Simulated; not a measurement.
# Ti2O3: B on a O site, part 2 of 3

What does B on a O site do to the electrons of Ti2O3 (R-3c host)? The defect is relaxed in a supercell and its densities are compared with the perfect crystal's.

DFT PBE, scalar-relativistic, plane waves, PAW. The steps go on from the part before.

### Step 4. The neutral defect

The input, input.yaml:

```yaml
crystal:
  lattice:
    - [-5.106831, -2.94843, 4.592336]
    - [5.106831, -2.94843, 4.592336]
    - [0.0, 5.89686, 4.592336]
  atoms:
    - { symbol: Ti, position: [0.3435891192, 0.3549468072, 0.3450083879], spin: 0.2 }
    - { symbol: Ti, position: [0.8476050501, 0.8440324526, 0.349095933] }
    - { symbol: Ti, position: [0.8435167779, 0.3455036318, 0.8515627618] }
    - { symbol: Ti, position: [0.3472217003, 0.8504362236, 0.8472827325] }
    - { symbol: Ti, position: [0.1447778967, 0.1560313091, 0.1555852843], spin: 0.2 }
    - { symbol: Ti, position: [0.6556439099, 0.651970173, 0.1512414791] }
    - { symbol: Ti, position: [0.6491128763, 0.1523450385, 0.6531399714] }
    - { symbol: Ti, position: [0.1541103562, 0.656235426, 0.6486468451] }
    - { symbol: Ti, position: [0.6502434751, 0.1473366853, 0.1519874435] }
    - { symbol: Ti, position: [0.1518692395, 0.6544666246, 0.1524925763], spin: 0.2 }
    - { symbol: Ti, position: [0.1501417215, 0.1612768837, 0.6458018403] }
    - { symbol: Ti, position: [0.6532814016, 0.649254884, 0.6558772287] }
    - { symbol: Ti, position: [0.845256017, 0.3477309682, 0.3481127557], spin: 0.2 }
    - { symbol: Ti, position: [0.3525221003, 0.8492223773, 0.3482466226] }
    - { symbol: Ti, position: [0.3381707538, 0.3497735132, 0.8546722781] }
    - { symbol: Ti, position: [0.8502874909, 0.8463708364, 0.844427395] }
    - { symbol: B, position: [0.0937083646, 0.4058768148, 0.2501082742], spin: 0.2 }
    - { symbol: O, position: [0.5975801598, 0.9021176157, 0.2501416465] }
    - { symbol: O, position: [0.5906866185, 0.4035159218, 0.7530988221] }
    - { symbol: O, position: [0.0962025897, 0.9089038626, 0.7472632017] }
    - { symbol: O, position: [0.2591932786, 0.0878239048, 0.4053416679] }
    - { symbol: O, position: [0.7419981637, 0.5946412995, 0.4076808857] }
    - { symbol: O, position: [0.7489161543, 0.091676446, 0.9069092995] }
    - { symbol: O, position: [0.2514371437, 0.6000777205, 0.9011870214] }
    - { symbol: O, position: [0.4118336983, 0.2405083675, 0.0950099498] }
    - { symbol: O, position: [0.9049652888, 0.7575164135, 0.0927356645] }
    - { symbol: O, position: [0.8995696816, 0.2483817977, 0.5992229851] }
    - { symbol: O, position: [0.4080033904, 0.7506327607, 0.5935867862] }
    - { symbol: O, position: [0.9019751706, 0.0920871746, 0.2531567192] }
    - { symbol: O, position: [0.4076781254, 0.597702443, 0.2472990331] }
    - { symbol: O, position: [0.4028037526, 0.0968795764, 0.7501641035] }
    - { symbol: O, position: [0.9062268647, 0.5934115932, 0.750207185] }
    - { symbol: O, position: [0.7368649908, 0.4019671531, 0.0969342249] }
    - { symbol: O, position: [0.2636136893, 0.9072627952, 0.0916788143] }
    - { symbol: O, position: [0.2571561858, 0.4080547974, 0.5988907192] }
    - { symbol: O, position: [0.7486072041, 0.904730525, 0.5951978549] }
    - { symbol: O, position: [0.59234076, 0.2361156282, 0.4086783822] }
    - { symbol: O, position: [0.097762067, 0.7627598894, 0.4034012389] }
    - { symbol: O, position: [0.0916293019, 0.2424444706, 0.9016890762] }
    - { symbol: O, position: [0.5949924652, 0.7508981047, 0.9052659249] }
magnetization:
  spin_polarized: true
basis:
  ecutwfc: 420
  fft_grid_basis: typed
kpoints:
  mp_grid: { grid: [3, 3, 3] }
hamiltonian:
  xc: pbe
  pseudopotentials: { kind: paw }
scf:
  occupations: { method: gaussian, width: 0.05 }
output:
  forces: true
  stress: false
  eigenvalues: true
  bader: true
  write_density: true
  volumetric_format: npy
  populations: true
```

Launch:

```sh
$ dft run input.yaml --threads 4 --pin off --max-ram 10240MiB --backend cpu --events-out ev --progress --plain --runs-dir out
```

Log:

```text
Warning: RAYON_NUM_THREADS=4 ignored (pool sized by the plan → 4); use --threads N
Engine: dft, aarch64-unknown-linux-gnu
Pseudopotentials: kind: paw
Pseudopotential: Ti, paw, valence charge 12, recommended cutoff 420 eV (normal), Ti.paw
Pseudopotential: B, paw, valence charge 3, recommended cutoff 420 eV (normal), B.paw
Pseudopotential: O, paw, valence charge 6, recommended cutoff 420 eV (normal), O.paw
Functional definition: PBE
  parameter kappa = 0.804
  parameter beta = 0.06672455060314922
  exchange = pbe_x(kappa = kappa, mu = beta*pi^2/3)
  correlation = pbe_c(beta = beta)
Crystal: 40 atoms, lattice volume = 414.885 Å³
Basis set: ecut = 420 eV, 8121 PW (Γ), exchange–correlation on 100×100×100 points (8 copies of the dense FFT grid, shifted against one another)
Bands: 207, of which v1, the nominal top of the filled ones, is band 167 counted from 1 (166 counted from 0)
Symmetry: 1 space group operations
Space group: P1 (ITA 1), of the structure as read, at distance tolerance 7.5e-5 Å
Magnetic group: BNS 1.1 (UNI 1), of the structure as read, at distance tolerance 7.5e-5 Å
k-points: 14 of 27 (time reversal used)
Non-local potential: Ti, projectors of the file, l = 0: 3, l = 1: 2, l = 2: 3, l = 3: 1
Non-local potential: B, projectors of the file, l = 0: 2, l = 1: 2, l = 2: 1
Non-local potential: O, projectors of the file, l = 0: 2, l = 1: 2, l = 2: 1
PAW form: soft (Blöchl's): semilocal exchange-correlation on the pseudo side does not see the compensation charge
PAW one-centre angular grid: Ti, 590 points (default); XC on 64 Gauss nodes
PAW one-centre angular grid: B, 110 points (default); XC on 64 Gauss nodes
PAW one-centre angular grid: O, 110 points (default); XC on 64 Gauss nodes
Initial density: superposition of atomic densities (chi_scale 0.1, normalization cell, long waves kept (reshape's long-wave potential 0.39 eV rms))
Starting moments: Σ|m| = 1 μB on 5 of 40 sites
Initial wavefunctions: pseudopotential atomic-orbital guess
Functional: x = pbe(κ = 0.804, μ = 0.2195149727645171), c = pbe(β = 0.06672455060314922)
SCF iter   1: F=—  HF=-53249.307321 eV  |F-HF|=—  |Δ(HF+E_count)|=         —  Δρ=3.93e-2 (↑3.47e-2 ↓3.93e-2)  dr2=6.22e1  dr2_m=6.72e-2  M=0.069 μB ∫|m|=0.165 μB  β_m=0.30  ethr=3.10e-3  ⟨swp⟩=4.0  Hψ=20664  notcnv=0  defer=23
Mixer restart at iter 1: flushing history
preconditioner: auto → Kerker (q_TF=auto, 2.630 Å⁻¹)  [metal: Δε(μ)=0.015 eV  Ē_g=9.498 eV  σ=0.050 eV  W_gap=0.17  n_scr=134 (ndim 8)  ℏωp=26.1 eV  f_vac=0.000  D(μ)=14.08/eV (n_scr^D=98)]
spin=Collinear: Kerker preconditioning applied to the charge; magnetization (m = ρ↑ − ρ↓) channel mixes plain (no charge-response kernel on spin).
SCF iter   2: F=—  HF=-53254.534570 eV  |F-HF|=—  |Δ(HF+E_count)|=    5.23e0  Δρ=2.94e-2 (↑2.61e-2 ↓2.94e-2)  dr2=4.52e1  dr2_m=3.32e-2  M=0.050 μB ∫|m|=0.171 μB  β_m=0.65  ethr=3.10e-3  ⟨swp⟩=2.0  Hψ=9140  notcnv=0  defer=912
SCF iter   3: F=—  HF=-53258.147909 eV  |F-HF|=—  |Δ(HF+E_count)|=    3.61e0  Δρ=4.38e-2 (↑4.36e-2 ↓4.38e-2)  dr2=6.96e1  dr2_m=4.33e-3  M=-0.002 μB ∫|m|=0.061 μB  β_m=0.53  ethr=3.10e-3  ⟨swp⟩=3.5  Hψ=11063  notcnv=0  defer=919
SCF iter   4: F=—  HF=-53250.903134 eV  |F-HF|=—  |Δ(HF+E_count)|=    7.24e0  Δρ=2.74e-2 (↑2.72e-2 ↓2.74e-2)  dr2=2.23e1  dr2_m=7.34e-4  M=-0.027 μB ∫|m|=0.036 μB  β_m=0.44  ethr=3.10e-3  ⟨swp⟩=2.8  Hψ=11444  notcnv=0  defer=826
SCF iter   5: F=—  HF=-53250.906234 eV  |F-HF|=—  |Δ(HF+E_count)|=   3.10e-3  Δρ=1.24e-2 (↑1.22e-2 ↓1.24e-2)  dr2=3.62e0  dr2_m=6.83e-4  M=-0.021 μB ∫|m|=0.030 μB  β_m=0.54  ethr=3.10e-3  ⟨swp⟩=2.1  Hψ=7017  notcnv=0  defer=834
SCF iter   6: F=—  HF=-53253.867940 eV  |F-HF|=—  |Δ(HF+E_count)|=    2.96e0  Δρ=6.87e-3 (↑6.87e-3 ↓6.84e-3)  dr2=1.93e0  dr2_m=1.27e-5  M=-0.007 μB ∫|m|=0.015 μB  β_m=0.53  ethr=1.09e-3  ⟨swp⟩=2.7  Hψ=7666  notcnv=0  defer=834
SCF iter   7: F=—  HF=-53253.902379 eV  |F-HF|=—  |Δ(HF+E_count)|=   3.44e-2  Δρ=4.88e-3 (↑4.88e-3 ↓4.88e-3)  dr2=9.29e-1  dr2_m=2.26e-6  M=-0.004 μB ∫|m|=0.009 μB  β_m=0.54  ethr=5.80e-4  ⟨swp⟩=2.3  Hψ=6985  notcnv=0  defer=882
SCF iter   8: F=—  HF=-53253.849344 eV  |F-HF|=—  |Δ(HF+E_count)|=   5.30e-2  Δρ=3.46e-3 (↑3.46e-3 ↓3.45e-3)  dr2=4.30e-1  dr2_m=2.04e-6  M=-0.002 μB ∫|m|=0.007 μB  β_m=0.50  ethr=2.79e-4  ⟨swp⟩=2.0  Hψ=6165  notcnv=0  defer=882
SCF iter   9: F=—  HF=-53253.821726 eV  |F-HF|=—  |Δ(HF+E_count)|=   2.76e-2  Δρ=1.56e-3 (↑1.56e-3 ↓1.56e-3)  dr2=6.47e-2  dr2_m=2.00e-6  M=-0.002 μB ∫|m|=0.005 μB  β_m=0.57  ethr=1.29e-4  ⟨swp⟩=2.0  Hψ=6150  notcnv=0  defer=882
[... 9 lines left out ...]
SCF iter  19: F=—  HF=-53253.843252 eV  |F-HF|=—  |Δ(HF+E_count)|=   4.32e-7  Δρ=2.37e-5 (↑2.34e-5 ↓2.37e-5)  dr2=2.16e-5  dr2_m=7.17e-10  M=-0.000 μB ∫|m|=0.000 μB  β_m=0.55  ethr=1.38e-8  ⟨swp⟩=1.4  Hψ=5811  notcnv=0  defer=882
SCF iter  20: F=—  HF=-53253.843251 eV  |F-HF|=—  |Δ(HF+E_count)|=   4.08e-7  Δρ=1.93e-5 (↑1.93e-5 ↓1.93e-5)  dr2=1.17e-5  dr2_m=3.36e-10  M=-0.000 μB ∫|m|=0.000 μB  β_m=0.55  ethr=6.48e-9  ⟨swp⟩=2.0  Hψ=6061  notcnv=0  defer=882
SCF iter  21: F=—  HF=-53253.843252 eV  |F-HF|=—  |Δ(HF+E_count)|=   2.69e-7  Δρ=1.55e-5 (↑1.55e-5 ↓1.55e-5)  dr2=7.51e-6  dr2_m=6.72e-11  M=-0.000 μB ∫|m|=0.000 μB  β_m=0.50  ethr=3.51e-9  ⟨swp⟩=2.0  Hψ=7313  notcnv=0  defer=882
SCF iter  22: F=—  HF=-53253.843252 eV  |F-HF|=—  |Δ(HF+E_count)|=   5.16e-7  Δρ=7.96e-6 (↑7.96e-6 ↓7.96e-6)  dr2=2.12e-6  dr2_m=3.83e-11  M=-0.000 μB ∫|m|=0.000 μB  β_m=0.50  ethr=2.26e-9  ⟨swp⟩=2.0  Hψ=5912  notcnv=0  defer=882
SCF iter  23: F=—  HF=-53253.843252 eV  |F-HF|=—  |Δ(HF+E_count)|=   2.66e-7  Δρ=5.86e-6 (↑5.84e-6 ↓5.86e-6)  dr2=1.37e-6  dr2_m=2.50e-11  M=-0.000 μB ∫|m|=0.000 μB  β_m=0.50  ethr=6.37e-10  ⟨swp⟩=2.0  Hψ=6021  notcnv=0  defer=882
SCF iter  24: F=—  HF=-53253.843253 eV  |F-HF|=—  |Δ(HF+E_count)|=   8.17e-8  Δρ=3.85e-6 (↑3.83e-6 ↓3.85e-6)  dr2=5.36e-7  dr2_m=1.53e-11  M=-0.000 μB ∫|m|=0.000 μB  β_m=0.51  ethr=4.12e-10  ⟨swp⟩=1.8  Hψ=5854  notcnv=0  defer=882
SCF iter  25: F=—  HF=-53253.843253 eV  |F-HF|=—  |Δ(HF+E_count)|=   1.38e-9  Δρ=3.04e-6 (↑3.04e-6 ↓3.02e-6)  dr2=2.83e-7  dr2_m=7.34e-12  M=-0.000 μB ∫|m|=0.000 μB  β_m=0.46  ethr=1.61e-10  ⟨swp⟩=2.0  Hψ=6907  notcnv=0  defer=882
SCF iter  26: F=—  HF=-53253.843253 eV  |F-HF|=—  |Δ(HF+E_count)|=   6.02e-9  Δρ=1.58e-6 (↑1.55e-6 ↓1.58e-6)  dr2=8.79e-8  dr2_m=4.76e-12  M=-0.000 μB ∫|m|=0.000 μB  β_m=0.46  ethr=8.51e-11  ⟨swp⟩=2.0  Hψ=6043  notcnv=0  defer=882
SCF iter  27: F=—  HF=-53253.843253 eV  |F-HF|=—  |Δ(HF+E_count)|=   2.90e-8  Δρ=1.91e-6 (↑1.91e-6 ↓1.91e-6)  dr2=1.26e-7  dr2_m=2.63e-12  M=-0.000 μB ∫|m|=0.000 μB  β_m=0.46  ethr=2.64e-11  ⟨swp⟩=2.0  Hψ=6607  notcnv=0  defer=882
SCF iter  28: F=-53253.843253 eV  HF=-53253.843253 eV  |F-HF|=3.42e-8  |Δ(HF+E_count)|=   4.91e-9  Δρ=9.99e-7 (↑9.94e-7 ↓9.99e-7)  dr2=4.06e-8  dr2_m=2.02e-12  M=-0.000 μB ∫|m|=0.000 μB  ethr=2.64e-11  ⟨swp⟩=12.6  Hψ=27039  notcnv=0
SCF 1 converged in 28 iterations: F = -53253.843253 eV  dr2 = 4.06e-8
WARN: the starting moments were not kept: the SCF closed with an absolute magnetisation of 1.6e-5 μB, where they sum to 1 μB in size (5 sites). That is at most 0.1 of that sum. Measured as dr2_m measures the in/out step, that magnetisation stands 1.3e-11 eV from none, at or under the dr2_threshold of 1.0e-7 eV: it is no larger than a step whose dr2_m would equal this threshold. The system may hold no moment; this SCF shows only that its start led to no more than that. To try another start: raise the starting moments (crystal.atoms[].spin, magnetization.per_species, magnetization.initial_magnetization, or on a non-collinear deck that types none of these the spinor_matrix: blocks that start its atoms; where the total moment is fixed, keep their sum and leave initial_magnetization as it is; typed ones take the place of any that the run laid by itself, positive ones on a crystal's lanthanoids without a Hubbard term where scf.initial_density.shell_occupations: [] is typed) or, if the notice of its spin-set hold's release reads "site moments contracting" or "site moments show no strong build", lengthen the hold (scf.mixing.spin_hold: { on: { confirm: 4 } }). Each may lead to a state that holds a moment. A second SCF, from the converged charge density, with the starting moments and any scf.initial_density.shell_occupations laid on it anew, would have followed, and was not run: the deck does not ask for one (magnetization.retry_lost_moments is false, the default). To let it run, set magnetization.retry_lost_moments: true and run the deck again, where that key's refused combinations let it; where memory then withholds it, that run's warning says so.
SCF converged after 28 iterations
Magnetization: -0.0000 μB (166.5000 up, 166.5000 down)
Absolute magnetization: 0.0000 μB (∫|ρ↑−ρ↓|, with the PAW one-centre terms)
Spin contamination: 0.0000 ħ² per cell (⟨S²⟩ above its minimum at these occupations)
Per-site moments (μB) at R_I (Å): [(-2.7859433114203964e-7, 0.8196144209787116), (4.150902282394926e-7, 0.819502837058473), (4.781616970735239e-7, 0.8288118524910864), (-8.117998319739156e-7, 0.8066314717776549), (-2.788014404125923e-7, 0.8194984151775456), (2.996979608714625e-7, 0.8190242073672761), (-7.819024992814842e-7, 0.8068975294661667), (6.665987636356912e-7, 0.8286580278352992), (-1.713643728346697e-6, 0.7975505259174656), (2.8191323318023637e-7, 0.8310325540565614), (-7.4040603605351e-7, 0.8195358813394792), (-2.413369145478528e-7, 0.8197166585566511), (2.672540145164295e-7, 0.8309787746854634), (-1.6108355791714135e-6, 0.79832107743146), (-7.861589569404939e-7, 0.8184332680864289), (-1.4902372226182704e-7, 0.8201940240247264), (-1.8200870715662308e-7, 0.8309787746854634), (1.0101024588437394e-7, 0.8175623978360691), (4.5010797215292326e-8, 0.8262576079753599), (3.6908615219636917e-8, 0.8266488519829344), (1.1129850009577151e-7, 0.79832107743146), (-3.7041210861252514e-8, 0.8197166585566511), (6.834175532454029e-8, 0.820190590217356), (1.5894249369604815e-8, 0.8184332680864289), (1.1388501961612623e-7, 0.7975505259174656), (-3.9826404182376906e-8, 0.8201940240247264), (1.1746190996581422e-8, 0.8195358813394792), (6.975442285411183e-8, 0.8207152064977852), (7.325482102292239e-9, 0.8194984151775456), (9.224607452711607e-9, 0.8196144209787116), (8.909300727383603e-8, 0.8220182148829144), (-4.6582459435560856e-8, 0.8361391407898602), (8.299956031322773e-9, 0.8190242073672761), (5.2841806121677635e-8, 0.8066314717776549), (7.574109380481404e-9, 0.8287373204996024), (2.0561242274273943e-8, 0.827302952813226), (5.08539939759038e-8, 0.8068975294661667), (-3.4601764878379002e-9, 0.819502837058473), (1.0671031153017435e-8, 0.8288118524910864), (2.3949077334418338e-8, 0.8268483949729193)]
Free energy (F): -53253.843253 eV
Harris-Foulkes:  -53253.843253 eV  (|F-HF|=3.42e-8)
Internal energy: -53253.825864 eV  (E = F + TS)
E sigma→0 (E₀):  -53253.834558 eV
Entropy (-TS):   -0.017389 eV (-0.435 meV/atom)
Fermi energy:    13.315434 eV
--- Per-component energies (eV) ---
  E_band       = -2481.545025
  E_kinetic    = 8479.802108
  E_local      = -20559.603951  (includes V_loc(G=0)·N_el)
  E_nonlocal   = 1216.359941
  E_hartree    = 8052.267746
  E_xc         = -3311.154679
  E_vxc        = -4185.995461  (∫ρ·V_xc dr)
  E_paw        = -20465.070969  (= ΣΔE_a)
  E_vpaw       = -3536.705408  (= ΣTr[D̂ρ^β])
  E_aug_tail   = 0.058407  (compensation charges beyond the density's cutoff)
  E_ewald      = -26666.484466
  E_smearing   = -0.017389  (= −TS)
  E_closure    = -0.000000  (closes the sum)
  Σ components = -53253.843253   (vs F -53253.843253, Δ=0.00e0)
--- Forces (eV/Å), atoms counted from 1 ---
  atom   1  Ti     0.00045795     0.03164447     0.00442673
  atom   2  Ti     0.00312037    -0.01582895     0.00613527
  atom   3  Ti     0.02356287     0.00673437     0.01742122
  atom   4  Ti    -0.00903341    -0.00251069     0.01750522
  atom   5  Ti    -0.00133749    -0.02632020    -0.01548123
  atom   6  Ti     0.00314131     0.01311563    -0.00052882
  atom   7  Ti    -0.00559006    -0.00685050    -0.00797901
  atom   8  Ti     0.01924168     0.00517770    -0.00864780
  atom   9  Ti    -0.01439531     0.00026953     0.01194206
  atom  10  Ti    -0.00826409     0.01294764    -0.01329844
  atom  11  Ti     0.03119683    -0.01296924    -0.01969844
  atom  12  Ti    -0.02436983    -0.00438981    -0.00069639
  atom  13  Ti    -0.00685611    -0.02167742     0.00347025
  atom  14  Ti     0.00486422     0.00855435     0.00265079
  atom  15  Ti     0.01226285     0.01556580     0.01711696
  atom  16  Ti    -0.03042781     0.00976564     0.01040709
  atom  17  B      0.01524731    -0.00112709     0.00952159
  atom  18  O      0.00872185    -0.00071084     0.00172355
  atom  19  O      0.00053378     0.00828619     0.00247384
  atom  20  O      0.00704412    -0.00404389    -0.00634609
  atom  21  O     -0.01306050     0.00769216     0.00791408
  atom  22  O      0.00070414    -0.00247228     0.00475966
  atom  23  O      0.00532362    -0.00149760    -0.00157715
  atom  24  O     -0.00408277    -0.00045074    -0.00518573
  atom  25  O     -0.00435265    -0.00497491    -0.00740704
  atom  26  O      0.00361053    -0.00547274    -0.00137945
  atom  27  O     -0.01923805     0.00609839     0.00545198
  atom  28  O      0.00963953    -0.00803802    -0.00457201
  atom  29  O      0.00421097     0.01724664    -0.00866599
  atom  30  O      0.00510209    -0.00985676    -0.00257268
  atom  31  O     -0.01348638     0.00414630     0.00000083
  atom  32  O      0.00118374    -0.00206531     0.00026791
  atom  33  O     -0.01146544    -0.00337192    -0.00221545
  atom  34  O      0.00576169     0.00209122     0.00407733
  atom  35  O     -0.01327857    -0.01007014    -0.00822582
  atom  36  O      0.00730882    -0.00657013    -0.00126797
  atom  37  O      0.00390757    -0.00279196    -0.00447549
  atom  38  O     -0.00169605     0.00471090     0.00147239
  atom  39  O     -0.01270397     0.00024788    -0.00260590
  atom  40  O      0.01753560    -0.00022794    -0.00592348
  max |Σ_I F_I| component: 4.49e-5 eV/Å
--- Band table (eV; the first three rows and the last of 28) ---
[... 4 lines left out ...]
--- Löwdin populations: 40 sites ---
  site symbol       q [e]    m [muB]
     0     Ti     10.9274    -0.0000
     1     Ti     10.8628     0.0000
     2     Ti     10.8666     0.0000
     3     Ti     10.8468    -0.0000
     4     Ti     10.9273    -0.0000
     5     Ti     10.8625     0.0000
     6     Ti     10.8468    -0.0000
     7     Ti     10.8669     0.0000
     8     Ti     10.8412    -0.0000
     9     Ti     10.9615     0.0000
    10     Ti     10.8490    -0.0000
    11     Ti     10.8738    -0.0000
    12     Ti     10.9611     0.0000
    13     Ti     10.8418    -0.0000
    14     Ti     10.8485    -0.0000
    15     Ti     10.8738    -0.0000
    16      B      3.9018    -0.0000
    17      O      6.6816     0.0000
    18      O      6.7012     0.0000
    19      O      6.7010     0.0000
    20      O      6.6842     0.0000
    21      O      6.6915    -0.0000
    22      O      6.6970     0.0000
    23      O      6.6872     0.0000
    24      O      6.6839     0.0000
    25      O      6.6915    -0.0000
    26      O      6.6875     0.0000
    27      O      6.6971     0.0000
    28      O      6.6838     0.0000
    29      O      6.6836     0.0000
    30      O      6.7033     0.0000
    31      O      6.7008    -0.0000
    32      O      6.6826     0.0000
    33      O      6.7136     0.0000
    34      O      6.6826     0.0000
    35      O      6.7004     0.0000
    36      O      6.7137     0.0000
    37      O      6.6823    -0.0000
    38      O      6.6828     0.0000
    39      O      6.7005     0.0000
  spilling = 0.003324 (of n_electrons = 333.000000)
--- Bader charges: 40 sites ---
  site symbol  charge [e]  shift [e]    m [muB]
     0     Ti      1.8155     0.0001     0.0000
     1     Ti      1.9567     0.0017     0.0000
     2     Ti      1.9417     0.0014     0.0000
     3     Ti      1.9850     0.0019     0.0000
     4     Ti      1.8156     0.0001     0.0000
     5     Ti      1.9574     0.0017     0.0000
     6     Ti      1.9850     0.0019     0.0000
     7     Ti      1.9414     0.0014     0.0000
     8     Ti      2.0005     0.0022     0.0000
     9     Ti      1.7735     0.0001     0.0000
    10     Ti      1.9611     0.0015     0.0000
    11     Ti      1.9496     0.0016     0.0000
    12     Ti      1.7740     0.0001     0.0000
    13     Ti      1.9996     0.0022     0.0000
    14     Ti      1.9619     0.0015     0.0000
    15     Ti      1.9493     0.0016     0.0000
    16      B     -1.2873     0.0027     0.0000
    17      O     -1.2721     0.0013     0.0000
    18      O     -1.2842     0.0009     0.0000
    19      O     -1.2844     0.0009     0.0000
    20      O     -1.2676     0.0011     0.0000
    21      O     -1.2897     0.0010     0.0000
    22      O     -1.2831     0.0010     0.0000
    23      O     -1.2853     0.0011     0.0000
    24      O     -1.2673     0.0012     0.0000
    25      O     -1.2896     0.0010     0.0000
    26      O     -1.2856     0.0011     0.0000
    27      O     -1.2832     0.0010     0.0000
    28      O     -1.2737     0.0011     0.0000
    29      O     -1.2737     0.0011     0.0000
    30      O     -1.2770     0.0010     0.0000
    31      O     -1.2971     0.0009     0.0000
    32      O     -1.2890     0.0011     0.0000
    33      O     -1.2691     0.0008     0.0000
    34      O     -1.2894     0.0011     0.0000
    35      O     -1.2858     0.0010     0.0000
    36      O     -1.2691     0.0008     0.0000
    37      O     -1.2893     0.0011     0.0000
    38      O     -1.2894     0.0011     0.0000
    39      O     -1.2856     0.0010     0.0000
  estimated error of the sums over rays = 6.0e-4 e
```

Wall time 8.8 min (4 threads of Arm Neoverse V1, shared host); peak memory 2.9 GiB.

Density of the defect cell less that of the perfect one in a lattice plane of the grid's cell (edges 7.47 and 7.47 Å, at 0.402 of the third edge), which holds B and O.

Values in e/Å³, 12 rows by 12 columns:
```
-0.01 -0.04 -0.01  0.30  1.13  0.11  0.00  0.01  0.01  0.10  0.56  0.10
 0.00 -0.01  0.00  0.32  0.38 -0.26  0.05  0.20  0.02  0.00 -0.03 -0.06
 0.00  0.00  0.01  0.03 -0.23 -0.11  0.07  0.06 -0.15 -0.03 -0.24 -0.08
 0.00 -0.01 -0.05  0.44  0.23  0.01 -0.01 -0.13 -0.08 -0.01  0.00 -0.01
-0.01 -0.02 -0.44 -0.29  0.44  0.02  0.00 -0.01  0.00  0.00  0.00 -0.01
 0.01  0.01 -0.08 -0.25  0.01  0.00 -0.01 -0.01 -0.01  0.00  0.00 -0.01
 0.06  0.05  0.05  0.10  0.60  0.10 -0.02 -0.05 -0.02  0.07  0.41  0.08
-0.06 -1.22 -0.17  0.38  1.17  0.50 -0.01 -0.03 -0.02  0.02  0.29  0.26
-0.50 -6.57 -1.64  0.15  0.21  0.06 -0.01  0.00  0.02  0.00 -0.11  0.08
-0.02 -1.13 -0.27  0.08  0.00 -0.02 -0.01  0.03  0.39  0.14 -0.17  0.03
 0.04  0.05  0.06  0.03 -0.02 -0.04 -0.01  0.05  0.88 -0.25 -0.69 -0.02
 0.00  0.00  0.01  0.02  0.02 -0.01  0.00  0.01  0.07 -0.12 -0.12 -0.01
```
Columns run along the first of these edges and rows up along the second, over one cell in 12 and 12 even steps from the bottom left corner. Atoms in the plane (fractional): B at (0.09, 0.25), O at (0.59, 0.75), O at (0.74, 0.10), O at (0.26, 0.60).

[end of part 2 of 3]
